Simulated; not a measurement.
**BGePH (doublet): wB97M-V, B2PLYP over a scan of the distance Ge2–H4, cc-pVDZ**

Aim: run BGePH (doublet) with these functionals over a scan of the distance Ge2–H4, and hold them against the top wave-function level at the same points.

Program: an electronic-structure code, Gaussian basis. Level of theory: cc-pVDZ, all electrons in the functionals, frozen cores in the correlation of double hybrids and RPA. These are calculated values, not measurements.

The runs, in order: wB97M-V, B2PLYP, at 1.282 Å; 1.435 Å; 1.566 Å; 1.757 Å; 1.945 Å; 2.135 Å; 2.454 Å; 2.868 Å; 3.430 Å; 4.299 Å; 5.216 Å.

21 further runs of the same task are left out: 2 for a mislabelled method, 13 that didn't finish, 6 set aside as unsound or not needed.

## Step 1: What is computed

The geometry derives from a PBE0/def2-TZVP stationary point (not a proven minimum). One bond is set to the value named and the two fragments are kept rigid. No spin-orbit coupling is included. The filled d shell of Ge may be among the frozen orbitals whatever the setting's name suggests; the logs give the count.

4 atoms, charge 0, spin multiplicity 2.

Atoms are counted from 1 here; the program's logs count them from 0.

Bond lengths: B1–Ge2 2.043 Å, B1–P3 1.739 Å, Ge2–P3 2.391 Å, Ge2–H4 1.566 Å. Angles: Ge2–B1–P3 78.0°, B1–Ge2–P3 45.3°, B1–Ge2–H4 131.9°, P3–Ge2–H4 86.6°, B1–P3–Ge2 56.7°.

No dispersion term is added; wB97M-V holds VV10 nonlocal correlation.

The geometry shown and the zero of energy belong to the point 1.566 Å. The yardstick, RCCSDT(Q), and other wave-function levels (R restricted, U unrestricted, valence and pair active spaces) come from earlier runs.

## Step 2: wB97M-V, 1.282 Å

File in.yaml:

```yaml
crystal:
  periodic: [false, false, false]
  atoms:
    - {symbol: B, position_ang: [0.000000, -1.244500, -0.805781]}
    - {symbol: Ge, position_ang: [0.000000, 0.035652, 0.785960]}
    - {symbol: P, position_ang: [0.000000, 0.307949, -1.589848]}
    - {symbol: H, position_ang: [0.000000, 1.315741, 0.855936]}
basis:
  gaussian: {orbitals: cc-pVDZ}
magnetization: {spin_polarized: true, initial_magnetization: 1}
hamiltonian: {xc: {name: wB97M-V}}
output: {forces: true, orbitals: {seedname: orbitals}}
```

On the command line:

```console
> dft run in.yaml --threads 1 --pin off --events-out ev --progress --plain --max-ram 2393MiB
```

What it wrote (excerpt; [...] marks lines left out):

```text
Functional definition: wB97M-V
  name "wB97M-V"
  cite "Mardirossian & Head-Gordon, J. Chem. Phys. 144, 214110 (2016) doi:10.1063/1.4952647"
  cite "Becke, J. Chem. Phys. 107, 8554 (1997) doi:10.1063/1.475007"
  cite "Vydrov & Van Voorhis, J. Chem. Phys. 133, 244103 (2010) doi:10.1063/1.3521275"
  # Of w^i u^j: cxij and so on, Table III.
[...]
  gx(w, u) = 1 - cx + cx01*u + cx10*w
  gss(w, u) = css00 + css04*u^4 + css10*w + css20*w^2 + css43*w^4*u^3
  gos(w, u) = cos00 + cos10*w + (cos20 + cos21*u)*w^2 + (cos60 + cos61*u)*w^6
[...]
      + integral(e_c_pw_mod_opposite_spin*gos(b97_w_opposite, b97_u_opposite)) + vv10(b, c)
696 factors; integrals over basis functions are off by at most 1.2e-3 eV
197 factors; integrals over basis functions are off by at most 5.2e-6 eV
[...]
mean field -66490.54931052 eV, -2443.4826182484 hartree, gradient 4.7e-5 eV, S^2 0.766861; 1 other end points of the search recorded, 0 dependent functions left out
[...]
reference -66490.54934339 eV, -2443.4826194565 hartree; 27, 26 occupied and 37, 38 virtual orbitals, 696 factors
Total energy: -66490.54934339 eV, -2443.4826194565 hartree
Atom 0 at     0.000000    -1.244500    -0.805781 Å, force    -0.000000    -0.257993     0.131130 eV/Å
Atom 1 at     0.000000     0.035652     0.785960 Å, force     0.000000    -7.943808    -0.660997 eV/Å
Atom 2 at     0.000000     0.307949    -1.589848 Å, force     0.000000     0.180032    -0.033606 eV/Å
Atom 3 at     0.000000     1.315741     0.855936 Å, force    -0.000000     8.021769     0.563473 eV/Å
Dipole moment:     0.000000     0.257203     0.264785 e Å
```

It took 19 s on 1 thread of AMD EPYC 7R43, shared host.

From the report: ⟨S²⟩ of the determinant 0.767 (pure doublet: 0.75).

## Step 3: wB97M-V, 1.435 Å

File in.yaml:

```yaml
crystal:
  periodic: [false, false, false]
  atoms:
    - {symbol: B, position_ang: [0.000000, -1.245834, -0.805854]}
    - {symbol: Ge, position_ang: [0.000000, 0.034318, 0.785887]}
    - {symbol: P, position_ang: [0.000000, 0.306615, -1.589921]}
    - {symbol: H, position_ang: [0.000000, 1.467179, 0.864215]}
basis:
  gaussian: {orbitals: cc-pVDZ}
magnetization: {spin_polarized: true, initial_magnetization: 1}
hamiltonian: {xc: {name: wB97M-V}}
output: {forces: true, orbitals: {seedname: orbitals}}
```

The command is unchanged.

What it wrote (excerpt; [...] marks lines left out):

```text
Functional definition: wB97M-V
  name "wB97M-V"
  cite "Mardirossian & Head-Gordon, J. Chem. Phys. 144, 214110 (2016) doi:10.1063/1.4952647"
  cite "Becke, J. Chem. Phys. 107, 8554 (1997) doi:10.1063/1.475007"
  cite "Vydrov & Van Voorhis, J. Chem. Phys. 133, 244103 (2010) doi:10.1063/1.3521275"
  # Of w^i u^j: cxij and so on, Table III.
[...]
  gx(w, u) = 1 - cx + cx01*u + cx10*w
  gss(w, u) = css00 + css04*u^4 + css10*w + css20*w^2 + css43*w^4*u^3
  gos(w, u) = cos00 + cos10*w + (cos20 + cos21*u)*w^2 + (cos60 + cos61*u)*w^6
[...]
      + integral(e_c_pw_mod_opposite_spin*gos(b97_w_opposite, b97_u_opposite)) + vv10(b, c)
696 factors; integrals over basis functions are off by at most 1.2e-3 eV
197 factors; integrals over basis functions are off by at most 5.2e-6 eV
[...]
mean field -66491.31570220 eV, -2443.5107826232 hartree, gradient 3.9e-5 eV, S^2 0.767740; 1 other end points of the search recorded, 0 dependent functions left out
[...]
reference -66491.31573522 eV, -2443.5107838367 hartree; 27, 26 occupied and 37, 38 virtual orbitals, 696 factors
Total energy: -66491.31573522 eV, -2443.5107838367 hartree
Atom 0 at     0.000000    -1.245834    -0.805854 Å, force    -0.000000    -0.201951     0.005476 eV/Å
Atom 1 at     0.000000     0.034318     0.785887 Å, force     0.000000    -2.465913    -0.113866 eV/Å
Atom 2 at     0.000000     0.306615    -1.589921 Å, force     0.000000     0.119110    -0.077398 eV/Å
Atom 3 at     0.000000     1.467179     0.864215 Å, force    -0.000000     2.548754     0.185789 eV/Å
Dipole moment:     0.000000     0.216393     0.242950 e Å
```

It took 20 s on 1 thread of AMD EPYC 7R43, shared host.

From the report: ⟨S²⟩ of the determinant 0.768 (pure doublet: 0.75).

## Step 4: wB97M-V, 1.566 Å

File in.yaml:

```yaml
crystal:
  periodic: [false, false, false]
  atoms:
    - {symbol: B, position_ang: [0.000000, -1.246974, -0.805916]}
    - {symbol: Ge, position_ang: [0.000000, 0.033178, 0.785825]}
    - {symbol: P, position_ang: [0.000000, 0.305475, -1.589983]}
    - {symbol: H, position_ang: [0.000000, 1.596606, 0.871290]}
basis:
  gaussian: {orbitals: cc-pVDZ}
magnetization: {spin_polarized: true, initial_magnetization: 1}
hamiltonian: {xc: {name: wB97M-V}}
output: {forces: true, orbitals: {seedname: orbitals}}
```

Launched as before.

What it wrote (excerpt; [...] marks lines left out):

```text
Functional definition: wB97M-V
  name "wB97M-V"
  cite "Mardirossian & Head-Gordon, J. Chem. Phys. 144, 214110 (2016) doi:10.1063/1.4952647"
  cite "Becke, J. Chem. Phys. 107, 8554 (1997) doi:10.1063/1.475007"
  cite "Vydrov & Van Voorhis, J. Chem. Phys. 133, 244103 (2010) doi:10.1063/1.3521275"
  # Of w^i u^j: cxij and so on, Table III.
[...]
  gx(w, u) = 1 - cx + cx01*u + cx10*w
  gss(w, u) = css00 + css04*u^4 + css10*w + css20*w^2 + css43*w^4*u^3
  gos(w, u) = cos00 + cos10*w + (cos20 + cos21*u)*w^2 + (cos60 + cos61*u)*w^6
[...]
      + integral(e_c_pw_mod_opposite_spin*gos(b97_w_opposite, b97_u_opposite)) + vv10(b, c)
696 factors; integrals over basis functions are off by at most 1.0e-3 eV
197 factors; integrals over basis functions are off by at most 5.5e-6 eV
[...]
mean field -66491.46611458 eV, -2443.5163101765 hartree, gradient 5.5e-5 eV, S^2 0.768922; 1 other end points of the search recorded, 0 dependent functions left out
[...]
reference -66491.46614771 eV, -2443.5163113938 hartree; 27, 26 occupied and 37, 38 virtual orbitals, 696 factors
Total energy: -66491.46614771 eV, -2443.5163113938 hartree
Atom 0 at     0.000000    -1.246974    -0.805916 Å, force    -0.000000    -0.154182    -0.083538 eV/Å
Atom 1 at     0.000000     0.033178     0.785825 Å, force     0.000000     0.098705     0.194130 eV/Å
Atom 2 at     0.000000     0.305475    -1.589983 Å, force     0.000000     0.070085    -0.111248 eV/Å
Atom 3 at     0.000000     1.596606     0.871290 Å, force    -0.000000    -0.014608     0.000656 eV/Å
Dipole moment:    -0.000000     0.173949     0.220362 e Å
```

It took 18 s on 1 thread of AMD EPYC 7R43, shared host.

From the report: ⟨S²⟩ of the determinant 0.769 (pure doublet: 0.75).

## Step 5: wB97M-V, 1.757 Å

File in.yaml:

```yaml
crystal:
  periodic: [false, false, false]
  atoms:
    - {symbol: B, position_ang: [0.000000, -1.248641, -0.806007]}
    - {symbol: Ge, position_ang: [0.000000, 0.031511, 0.785734]}
    - {symbol: P, position_ang: [0.000000, 0.303808, -1.590074]}
    - {symbol: H, position_ang: [0.000000, 1.785891, 0.881637]}
basis:
  gaussian: {orbitals: cc-pVDZ}
magnetization: {spin_polarized: true, initial_magnetization: 1}
hamiltonian: {xc: {name: wB97M-V}}
output: {orbitals: {seedname: orbitals}}
```

The command is unchanged.

What it wrote (excerpt; [...] marks lines left out):

```text
Functional definition: wB97M-V
  name "wB97M-V"
  cite "Mardirossian & Head-Gordon, J. Chem. Phys. 144, 214110 (2016) doi:10.1063/1.4952647"
  cite "Becke, J. Chem. Phys. 107, 8554 (1997) doi:10.1063/1.475007"
  cite "Vydrov & Van Voorhis, J. Chem. Phys. 133, 244103 (2010) doi:10.1063/1.3521275"
  # Of w^i u^j: cxij and so on, Table III.
[...]
  gx(w, u) = 1 - cx + cx01*u + cx10*w
  gss(w, u) = css00 + css04*u^4 + css10*w + css20*w^2 + css43*w^4*u^3
  gos(w, u) = cos00 + cos10*w + (cos20 + cos21*u)*w^2 + (cos60 + cos61*u)*w^6
[...]
      + integral(e_c_pw_mod_opposite_spin*gos(b97_w_opposite, b97_u_opposite)) + vv10(b, c)
697 factors; integrals over basis functions are off by at most 1.2e-3 eV
197 factors; integrals over basis functions are off by at most 7.6e-6 eV
[...]
mean field -66491.26100798 eV, -2443.5087726479 hartree, gradient 4.8e-5 eV, S^2 0.772275; 0 other end points of the search recorded, 0 dependent functions left out
reference -66491.26104120 eV, -2443.5087738685 hartree; 27, 26 occupied and 37, 38 virtual orbitals, 697 factors
Total energy: -66491.26104120 eV, -2443.5087738685 hartree
```

It took 18 s on 1 thread of AMD EPYC 7R43, shared host; peak memory 0.3 GiB.

From the report: ⟨S²⟩ of the determinant 0.772 (pure doublet: 0.75).

From 1.566 Å: +19.8 kJ/mol.

## Step 6: wB97M-V, 1.945 Å

File in.yaml:

```yaml
crystal:
  periodic: [false, false, false]
  atoms:
    - {symbol: B, position_ang: [0.000000, -1.250281, -0.806097]}
    - {symbol: Ge, position_ang: [0.000000, 0.029871, 0.785644]}
    - {symbol: P, position_ang: [0.000000, 0.302168, -1.590164]}
    - {symbol: H, position_ang: [0.000000, 1.971972, 0.891809]}
basis:
  gaussian: {orbitals: cc-pVDZ}
magnetization: {spin_polarized: true, initial_magnetization: 1}
hamiltonian: {xc: {name: wB97M-V}}
output: {orbitals: {seedname: orbitals}}
```

Launched as before.

What it wrote (excerpt; [...] marks lines left out):

```text
Functional definition: wB97M-V
  name "wB97M-V"
  cite "Mardirossian & Head-Gordon, J. Chem. Phys. 144, 214110 (2016) doi:10.1063/1.4952647"
  cite "Becke, J. Chem. Phys. 107, 8554 (1997) doi:10.1063/1.475007"
  cite "Vydrov & Van Voorhis, J. Chem. Phys. 133, 244103 (2010) doi:10.1063/1.3521275"
  # Of w^i u^j: cxij and so on, Table III.
[...]
  gx(w, u) = 1 - cx + cx01*u + cx10*w
  gss(w, u) = css00 + css04*u^4 + css10*w + css20*w^2 + css43*w^4*u^3
  gos(w, u) = cos00 + cos10*w + (cos20 + cos21*u)*w^2 + (cos60 + cos61*u)*w^6
[...]
      + integral(e_c_pw_mod_opposite_spin*gos(b97_w_opposite, b97_u_opposite)) + vv10(b, c)
697 factors; integrals over basis functions are off by at most 1.6e-3 eV
197 factors; integrals over basis functions are off by at most 1.0e-5 eV
[...]
mean field -66490.84522784 eV, -2443.4934930095 hartree, gradient 7.2e-5 eV, S^2 0.781990; 2 other end points of the search recorded, 0 dependent functions left out
reference -66490.84526118 eV, -2443.4934942349 hartree; 27, 26 occupied and 37, 38 virtual orbitals, 697 factors
Total energy: -66490.84526118 eV, -2443.4934942349 hartree
```

Wall time 18 s (1 thread of AMD EPYC 7R43, shared host).

From the report: ⟨S²⟩ of the determinant 0.782 (pure doublet: 0.75).

From 1.566 Å: +59.9 kJ/mol.

## Step 7: wB97M-V, 2.135 Å

File in.yaml:

```yaml
crystal:
  periodic: [false, false, false]
  atoms:
    - {symbol: B, position_ang: [0.000000, -1.251937, -0.806188]}
    - {symbol: Ge, position_ang: [0.000000, 0.028215, 0.785553]}
    - {symbol: P, position_ang: [0.000000, 0.300512, -1.590255]}
    - {symbol: H, position_ang: [0.000000, 2.160032, 0.902090]}
basis:
  gaussian: {orbitals: cc-pVDZ}
magnetization: {spin_polarized: true, initial_magnetization: 1}
hamiltonian: {xc: {name: wB97M-V}}
output: {orbitals: {seedname: orbitals}}
```

Launched as before.

What it wrote (excerpt; [...] marks lines left out):

```text
Functional definition: wB97M-V
  name "wB97M-V"
  cite "Mardirossian & Head-Gordon, J. Chem. Phys. 144, 214110 (2016) doi:10.1063/1.4952647"
  cite "Becke, J. Chem. Phys. 107, 8554 (1997) doi:10.1063/1.475007"
  cite "Vydrov & Van Voorhis, J. Chem. Phys. 133, 244103 (2010) doi:10.1063/1.3521275"
  # Of w^i u^j: cxij and so on, Table III.
[...]
  gx(w, u) = 1 - cx + cx01*u + cx10*w
  gss(w, u) = css00 + css04*u^4 + css10*w + css20*w^2 + css43*w^4*u^3
  gos(w, u) = cos00 + cos10*w + (cos20 + cos21*u)*w^2 + (cos60 + cos61*u)*w^6
[...]
      + integral(e_c_pw_mod_opposite_spin*gos(b97_w_opposite, b97_u_opposite)) + vv10(b, c)
697 factors; integrals over basis functions are off by at most 1.7e-3 eV
197 factors; integrals over basis functions are off by at most 1.2e-5 eV
[...]
mean field -66490.38724705 eV, -2443.4766625259 hartree, gradient 4.4e-5 eV, S^2 0.820933; 2 other end points of the search recorded, 0 dependent functions left out
reference -66490.38728060 eV, -2443.4766637587 hartree; 27, 26 occupied and 37, 38 virtual orbitals, 697 factors
Total energy: -66490.38728060 eV, -2443.4766637587 hartree
```

Wall time 20 s (1 thread of AMD EPYC 7R43, shared host).

From the report: ⟨S²⟩ of the determinant 0.821 (pure doublet: 0.75).

From 1.566 Å: +104.1 kJ/mol.

## Step 8: wB97M-V, 2.454 Å

File in.yaml:

```yaml
crystal:
  periodic: [false, false, false]
  atoms:
    - {symbol: B, position_ang: [0.000000, -1.254718, -0.806340]}
    - {symbol: Ge, position_ang: [0.000000, 0.025434, 0.785401]}
    - {symbol: P, position_ang: [0.000000, 0.297731, -1.590407]}
    - {symbol: H, position_ang: [0.000000, 2.475775, 0.919350]}
basis:
  gaussian: {orbitals: cc-pVDZ}
magnetization: {spin_polarized: true, initial_magnetization: 1}
hamiltonian: {xc: {name: wB97M-V}}
output: {orbitals: {seedname: orbitals}}
```

The command is unchanged.

What it wrote (excerpt; [...] marks lines left out):

```text
Functional definition: wB97M-V
  name "wB97M-V"
  cite "Mardirossian & Head-Gordon, J. Chem. Phys. 144, 214110 (2016) doi:10.1063/1.4952647"
  cite "Becke, J. Chem. Phys. 107, 8554 (1997) doi:10.1063/1.475007"
  cite "Vydrov & Van Voorhis, J. Chem. Phys. 133, 244103 (2010) doi:10.1063/1.3521275"
  # Of w^i u^j: cxij and so on, Table III.
[...]
  gx(w, u) = 1 - cx + cx01*u + cx10*w
  gss(w, u) = css00 + css04*u^4 + css10*w + css20*w^2 + css43*w^4*u^3
  gos(w, u) = cos00 + cos10*w + (cos20 + cos21*u)*w^2 + (cos60 + cos61*u)*w^6
[...]
      + integral(e_c_pw_mod_opposite_spin*gos(b97_w_opposite, b97_u_opposite)) + vv10(b, c)
698 factors; integrals over basis functions are off by at most 1.1e-3 eV
196 factors; integrals over basis functions are off by at most 1.5e-5 eV
[...]
mean field -66489.86394832 eV, -2443.4574316524 hartree, gradient 1.8e-5 eV, S^2 0.910361; 2 other end points of the search recorded, 0 dependent functions left out
reference -66489.86398240 eV, -2443.4574329045 hartree; 27, 26 occupied and 37, 38 virtual orbitals, 698 factors
Total energy: -66489.86398240 eV, -2443.4574329045 hartree
```

Wall time 25 s (1 thread of AMD EPYC 7R43, shared host).

From the report: ⟨S²⟩ of the determinant 0.910 (pure doublet: 0.75).

From 1.566 Å: +154.6 kJ/mol.

## Step 9: wB97M-V, 2.868 Å

File in.yaml:

```yaml
crystal:
  periodic: [false, false, false]
  atoms:
    - {symbol: B, position_ang: [0.000000, -1.258328, -0.806537]}
    - {symbol: Ge, position_ang: [0.000000, 0.021824, 0.785204]}
    - {symbol: P, position_ang: [0.000000, 0.294121, -1.590604]}
    - {symbol: H, position_ang: [0.000000, 2.885548, 0.941750]}
basis:
  gaussian: {orbitals: cc-pVDZ}
magnetization: {spin_polarized: true, initial_magnetization: 1}
hamiltonian: {xc: {name: wB97M-V}}
output: {orbitals: {seedname: orbitals}}
```

Same command.

What it wrote (excerpt; [...] marks lines left out):

```text
Functional definition: wB97M-V
  name "wB97M-V"
  cite "Mardirossian & Head-Gordon, J. Chem. Phys. 144, 214110 (2016) doi:10.1063/1.4952647"
  cite "Becke, J. Chem. Phys. 107, 8554 (1997) doi:10.1063/1.475007"
  cite "Vydrov & Van Voorhis, J. Chem. Phys. 133, 244103 (2010) doi:10.1063/1.3521275"
  # Of w^i u^j: cxij and so on, Table III.
[...]
  gx(w, u) = 1 - cx + cx01*u + cx10*w
  gss(w, u) = css00 + css04*u^4 + css10*w + css20*w^2 + css43*w^4*u^3
  gos(w, u) = cos00 + cos10*w + (cos20 + cos21*u)*w^2 + (cos60 + cos61*u)*w^6
[...]
      + integral(e_c_pw_mod_opposite_spin*gos(b97_w_opposite, b97_u_opposite)) + vv10(b, c)
698 factors; integrals over basis functions are off by at most 8.0e-4 eV
196 factors; integrals over basis functions are off by at most 2.2e-5 eV
[...]
mean field -66489.66450359 eV, -2443.4501021935 hartree, gradient 2.8e-5 eV, S^2 0.818924; 2 other end points of the search recorded, 0 dependent functions left out
reference -66489.66453871 eV, -2443.4501034842 hartree; 27, 26 occupied and 37, 38 virtual orbitals, 698 factors
Total energy: -66489.66453871 eV, -2443.4501034842 hartree
```

It took 29 s on 1 thread of AMD EPYC 7R43, shared host; peak memory 0.3 GiB.

From the report: ⟨S²⟩ of the determinant 0.819 (pure doublet: 0.75).

From 1.566 Å: +173.8 kJ/mol.

## Step 10: wB97M-V, 3.430 Å

File in.yaml:

```yaml
crystal:
  periodic: [false, false, false]
  atoms:
    - {symbol: B, position_ang: [0.000000, -1.263228, -0.806805]}
    - {symbol: Ge, position_ang: [0.000000, 0.016924, 0.784936]}
    - {symbol: P, position_ang: [0.000000, 0.289221, -1.590872]}
    - {symbol: H, position_ang: [0.000000, 3.441811, 0.972158]}
basis:
  gaussian: {orbitals: cc-pVDZ}
magnetization: {spin_polarized: true, initial_magnetization: 1}
hamiltonian: {xc: {name: wB97M-V}}
output: {orbitals: {seedname: orbitals}}
```

The command is unchanged.

What it wrote (excerpt; [...] marks lines left out):

```text
Functional definition: wB97M-V
  name "wB97M-V"
  cite "Mardirossian & Head-Gordon, J. Chem. Phys. 144, 214110 (2016) doi:10.1063/1.4952647"
  cite "Becke, J. Chem. Phys. 107, 8554 (1997) doi:10.1063/1.475007"
  cite "Vydrov & Van Voorhis, J. Chem. Phys. 133, 244103 (2010) doi:10.1063/1.3521275"
  # Of w^i u^j: cxij and so on, Table III.
[...]
  gx(w, u) = 1 - cx + cx01*u + cx10*w
  gss(w, u) = css00 + css04*u^4 + css10*w + css20*w^2 + css43*w^4*u^3
  gos(w, u) = cos00 + cos10*w + (cos20 + cos21*u)*w^2 + (cos60 + cos61*u)*w^6
[...]
      + integral(e_c_pw_mod_opposite_spin*gos(b97_w_opposite, b97_u_opposite)) + vv10(b, c)
699 factors; integrals over basis functions are off by at most 8.0e-4 eV
196 factors; integrals over basis functions are off by at most 4.6e-5 eV
[...]
mean field -66489.63670246 eV, -2443.4490805211 hartree, gradient 2.1e-5 eV, S^2 0.755268; 2 other end points of the search recorded, 0 dependent functions left out
reference -66489.63673872 eV, -2443.4490818537 hartree; 27, 26 occupied and 37, 38 virtual orbitals, 699 factors
Total energy: -66489.63673872 eV, -2443.4490818537 hartree
```

Wall time 29 s (1 thread of AMD EPYC 7R43, shared host); peak memory 0.3 GiB.

From the report: ⟨S²⟩ of the determinant 0.755 (pure doublet: 0.75).

From 1.566 Å: +176.5 kJ/mol.

## Step 11: wB97M-V, 4.299 Å

File in.yaml:

```yaml
crystal:
  periodic: [false, false, false]
  atoms:
    - {symbol: B, position_ang: [0.000000, -1.270805, -0.807219]}
    - {symbol: Ge, position_ang: [0.000000, 0.009347, 0.784522]}
    - {symbol: P, position_ang: [0.000000, 0.281644, -1.591286]}
    - {symbol: H, position_ang: [0.000000, 4.301938, 1.019177]}
basis:
  gaussian: {orbitals: cc-pVDZ}
magnetization: {spin_polarized: true, initial_magnetization: 1}
hamiltonian: {xc: {name: wB97M-V}}
output: {forces: true, orbitals: {seedname: orbitals}}
```

Same command.

What it wrote (excerpt; [...] marks lines left out):

```text
Functional definition: wB97M-V
  name "wB97M-V"
  cite "Mardirossian & Head-Gordon, J. Chem. Phys. 144, 214110 (2016) doi:10.1063/1.4952647"
  cite "Becke, J. Chem. Phys. 107, 8554 (1997) doi:10.1063/1.475007"
  cite "Vydrov & Van Voorhis, J. Chem. Phys. 133, 244103 (2010) doi:10.1063/1.3521275"
  # Of w^i u^j: cxij and so on, Table III.
[...]
  gx(w, u) = 1 - cx + cx01*u + cx10*w
  gss(w, u) = css00 + css04*u^4 + css10*w + css20*w^2 + css43*w^4*u^3
  gos(w, u) = cos00 + cos10*w + (cos20 + cos21*u)*w^2 + (cos60 + cos61*u)*w^6
[...]
      + integral(e_c_pw_mod_opposite_spin*gos(b97_w_opposite, b97_u_opposite)) + vv10(b, c)
697 factors; integrals over basis functions are off by at most 8.0e-4 eV
196 factors; integrals over basis functions are off by at most 9.0e-5 eV
[...]
mean field -66489.63797295 eV, -2443.4491272107 hartree, gradient 2.7e-5 eV, S^2 0.750052; 2 other end points of the search recorded, 0 dependent functions left out
[...]
reference -66489.63801172 eV, -2443.4491286355 hartree; 27, 26 occupied and 37, 38 virtual orbitals, 697 factors
Total energy: -66489.63801172 eV, -2443.4491286355 hartree
Atom 0 at     0.000000    -1.270805    -0.807219 Å, force     0.000000     1.222406     1.120204 eV/Å
Atom 1 at     0.000000     0.009347     0.784522 Å, force    -0.000000    -1.105903    -0.264433 eV/Å
Atom 2 at     0.000000     0.281644    -1.591286 Å, force    -0.000000    -0.113763    -0.853512 eV/Å
Atom 3 at     0.000000     4.301938     1.019177 Å, force     0.000000    -0.002741    -0.002259 eV/Å
Dipole moment:     0.000000     0.062503     0.171846 e Å
```

Wall time 34 s (1 thread of AMD EPYC 7R43, shared host); peak memory 0.3 GiB.

From the report: ⟨S²⟩ of the determinant 0.750 (pure doublet: 0.75).

From 1.566 Å: +176.4 kJ/mol.

[end of part 1 of 2]
